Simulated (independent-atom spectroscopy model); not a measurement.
# Eu2BBrN2: spectra and optical constants from atomic data

Aim: from the formula and density of Eu2BBrN2, work out its attenuation of X-rays, its thin-foil X-ray spectrum, its electron mean free paths and its fluorescence spectrum.

The numbers are computed with independent-atom spectroscopy model (version 2): independent atoms, textbook formulas over atomic cross sections; no chemical shifts or fine structure; level and line energies, yields and scattering factors come from tables.

**1. Composition and density**

* formula: Eu2BBrN2
* density: 5.517 g/cm³ (from a DFT-relaxed cell)
* molar mass: 422.66 g/mol
* atoms per volume: 47.2 per nm³

```
element  atoms (%)  mass (%)
     Eu       33.3      71.9
      B       16.7       2.6
     Br       16.7      18.9
      N       33.3       6.6
```

**2. Mass attenuation**

Model: mass attenuation by the mixture rule over the Elam, Ravel and Sieber tables (photoabsorption, coherent and incoherent scattering); narrow-beam half-value layer.

Input values:

```json
{
  "elements": ["Eu", "B", "Br", "N"],
  "counts": [2, 1, 1, 2],
  "density": 5.517,
  "photon_energy": [2.65, 30, 50, 63.8, 150, 158.0, 300, 356, 511]
}
```

Units: density in g/cm³, photon_energy in keV.

Values from the result record (blanks as "-"):

```text
{
  "status": "converged",
  "mass_attenuation [cm^2/g]": [1544.4, 13.704, 14.128, 7.5146, 0.84075, 0.74271, 0.20318, 0.15739, 0.10324],
  "half_value_layer [mm]": [0.00081349, 0.091683, 0.08893, 0.16719, 1.4944, 1.6916, 6.1836, 7.9825, 12.169],
  "photo_share [%]": [99.554, 93.584, 96.677, 95.253, 80.848, 79.133, 49.112, 40.168, 24.398],
  "coherent_share [%]": [0.44503, 5.6569, 2.519, 3.2162, 6.5333, 6.7351, 7.5386, 7.028, 5.3415],
  "incoherent_share [%]": [0.0014178, 0.75954, 0.8035, 1.5308, 12.619, 14.132, 43.349, 52.804, 70.261]
}
```

Linear coefficient and transmission through 1 mm:

```
energy (keV)  μ/ρ (cm²/g)  μ (1/cm)  half-value layer (mm)  through 1 mm
       2.650         1540      8520               8.13e-04       < 1e-13
       30.00         13.7      75.6                 0.0917       5.2e-04
       50.00         14.1      77.9                 0.0889       4.1e-04
       63.80         7.51      41.5                  0.167         0.016
       150.0        0.841      4.64                   1.49          0.63
       158.0        0.743      4.10                   1.69          0.66
       300.0        0.203      1.12                   6.18          0.89
       356.0        0.157     0.868                   7.98          0.92
       511.0        0.103     0.570                   12.2          0.94
```

**3. X-ray lines from a thin foil**

Model: thin-foil X-ray emission: photons = atoms x relativistic binary-encounter-Bethe cross section (averaged denominator) with Coster-Kronig feeding x tabulated yield and branching; no absorption or detector response; main K, L (from Ca) and M (from Gd) lines over 0.5 percent, close pairs merged.

Input values:

```json
{
  "elements": ["Eu", "B", "Br", "N"],
  "counts": [2, 1, 1, 2],
  "density": 5.517,
  "beam_energy": 80.0,
  "range_end": 10
}
```

Units: density in g/cm³, beam_energy in keV, range_end in keV.

Values from the result record (blanks as "-"):

```text
{
  "status": "converged",
  "line_element": ["B", "N", "Br", "Br", "Br", "Br", "Br", "Eu", "Eu", "Eu", "Eu", "Eu", "Eu", "Eu", "Eu", "Eu", "Eu"],
  "line_name": ["Ka1+2", "Ka1+2", "Ll", "Ln", "La1+2", "Lb1", "Lb3+4", "Ll", "Ln", "La1+2", "Lb4", "Lb1", "Lb3", "Lb6", "Lb2+15", "Lg1", "Lg2+3"],
  "line_energy [keV]": [0.1833, 0.3924, 1.2934, 1.3395, 1.4808, 1.5259, 1.5977, 5.1769, 5.8171, 5.843, 6.4381, 6.4565, 6.5714, 6.6167, 6.8437, 7.4839, 7.7845],
  "line_intensity [% of strongest]": [19.388, 56.712, 2.6952, 1.0196, 62.569, 26.855, 3.6098, 4.0907, 1.1859, 100.0, 6.5139, 43.785, 9.3957, 0.95012, 16.728, 7.5574, 3.8298]
}
```

Spectrum (EDX); heights are relative areas.

```
 B Kα1+2 0.1833      19.4 ######
 N Kα1+2 0.3924      56.7 ##################
    Br Lℓ 1.293      2.70 #
    Br Lη 1.339      1.02 
 Br Lα1+2 1.481      62.6 ####################
   Br Lβ1 1.526      26.9 #########
 Br Lβ3+4 1.598      3.61 #
    Eu Lℓ 5.177      4.09 #
    Eu Lη 5.817      1.19 
 Eu Lα1+2 5.843       100 ################################
   Eu Lβ4 6.438      6.51 ##
   Eu Lβ1 6.457      43.8 ##############
   Eu Lβ3 6.571      9.40 ###
   Eu Lβ6 6.617     0.950 
Eu Lβ2+15 6.844      16.7 #####
   Eu Lγ1 7.484      7.56 ##
 Eu Lγ2+3 7.784      3.83 #
```
(% of the strongest)

**4. Electron mean free paths**

Model: electron mean free paths: inelastic by TPP-2M with the stated gap parameter, elastic and transport from Dirac partial-wave cross sections of free atoms, attenuation length as the inelastic path times 1 - 0.738 albedo.

Input values:

```json
{
  "elements": ["Eu", "B", "Br", "N"],
  "counts": [2, 1, 1, 2],
  "density": 5.517,
  "electron_energy": [157.0, 300.0, 700.0, 1200.0, 1400.0, 2000.0, 3000.0, 6510.0],
  "valence_electrons": 36,
  "tpp_gap_parameter": 0.0
}
```

Units: density in g/cm³, electron_energy in eV, tpp_gap_parameter in eV.

Values from the result record (blanks as "-"):

```text
{
  "status": "converged",
  "inelastic [nm]": [0.59677, 0.85423, 1.5248, 2.2869, 2.5771, 3.4146, 4.735, 8.9889],
  "elastic [nm]": [0.45127, 0.64811, 1.0182, 1.3817, 1.5102, 1.8612, 2.3712, 3.8381],
  "transport [nm]": [1.9198, 2.505, 4.739, 8.4511, 10.095, 15.636, 26.668, 80.062],
  "albedo": [0.23713, 0.25429, 0.24343, 0.21297, 0.20336, 0.17924, 0.15078, 0.10094],
  "attenuation_length [nm]": [0.49233, 0.69392, 1.2509, 1.9274, 2.1903, 2.9629, 4.2081, 8.3193],
  "plasmon_energy [eV]": 19.74
}
```

```
energy (eV)  inelastic (nm)  elastic (nm)  transport (nm)  3 × attenuation length (nm)
      157.0           0.597         0.451            1.92                         1.48
      300.0           0.854         0.648            2.50                         2.08
      700.0            1.52          1.02            4.74                         3.75
       1200            2.29          1.38            8.45                         5.78
       1400            2.58          1.51            10.1                         6.57
       2000            3.41          1.86            15.6                         8.89
       3000            4.73          2.37            26.7                         12.6
       6510            8.99          3.84            80.1                         25.0
```

**5. Fluorescence lines**

Model: primary fluorescence of a thick sample under monochromatic X-rays (Sherman equation, cascade cross sections of xraylib); no secondary enhancement or detector response; lines over 1 keV and 0.3 percent, close pairs merged; depth is the 1/e depth of the way in and out.

Input values:

```json
{
  "elements": ["Eu", "B", "Br", "N"],
  "counts": [2, 1, 1, 2],
  "density": 5.517,
  "photon_energy": 17.479,
  "incidence_angle": 45,
  "take_off_angle": 45
}
```

Units: density in g/cm³, photon_energy in keV, incidence_angle in degrees, take_off_angle in degrees.

Values from the result record (blanks as "-"):

```text
{
  "status": "converged",
  "line_element": ["Eu", "Eu", "Eu", "Eu", "Eu", "Eu", "Eu", "Eu", "Eu", "Br", "Br", "Br"],
  "line_name": ["Ll", "Ln", "La1+2", "Lb4", "Lb1", "Lb3", "Lb2+15", "Lg1", "Lg2+3", "Ka1+2", "Kb1+3", "Kb2"],
  "line_energy [keV]": [5.1769, 5.8171, 5.843, 6.4381, 6.4565, 6.5714, 6.8437, 7.4839, 7.7845, 11.908, 13.29, 13.469],
  "line_intensity [% of strongest]": [0.72894, 0.3745, 22.915, 2.9828, 16.98, 4.4731, 5.2018, 1.9939, 1.0244, 100.0, 18.409, 1.4182],
  "line_depth [um]": [3.6778, 4.6875, 4.7296, 5.7248, 5.7562, 5.9521, 6.4182, 3.9161, 3.3439, 6.9914, 8.4367, 8.6211]
}
```

Spectrum (XRF); heights are relative areas.

```
    Eu Lℓ 5.177     0.729 
    Eu Lη 5.817     0.374 
 Eu Lα1+2 5.843      22.9 #######
   Eu Lβ4 6.438      2.98 #
   Eu Lβ1 6.457      17.0 #####
   Eu Lβ3 6.571      4.47 #
Eu Lβ2+15 6.844      5.20 ##
   Eu Lγ1 7.484      1.99 #
 Eu Lγ2+3 7.784      1.02 
 Br Kα1+2 11.91       100 ################################
 Br Kβ1+3 13.29      18.4 ######
   Br Kβ2 13.47      1.42
```
(% of the strongest)

**6. Results**

| quantity | value |
| --- | --- |
| half-value layer at 2.650 and 511.0 keV | 8.13e-04 and 12.2 mm |
| strongest thin-foil line | Eu Lα1+2, 5.843 keV |
| inelastic path at 1200 eV | 2.29 nm |
| attenuation length there | 1.93 nm |
| free-electron plasmon energy | 19.7 eV |
| strongest fluorescence line | Br Kα1+2, 11.91 keV |
| depth of that line | 6.99 μm |

**Reading.** Absorption leads at 300.0 keV and Compton scattering from 356.0 keV on. μ/ρ rises across an edge between 30 and 50 keV. The strongest feature of the thin-foil spectrum is Eu Lα1+2 at 5.843 keV. With 33 % of the atoms, Eu carries 53 % of the listed signal. Three attenuation lengths at 1200 eV make 5.8 nm, the depth that gives 95 % of the signal at normal exit. Above that the inelastic path grows about as energy to the power 0.81. With the gap parameter at zero the paths are too short if the compound is an insulator. The strongest feature of the fluorescence is Br Kα1+2 at 11.91 keV. With 17 % of the atoms, Br carries 68 % of the listed signal. B and N show nothing within the model's range and threshold. These are estimates from free-atom data; close to edges a real sample differs.
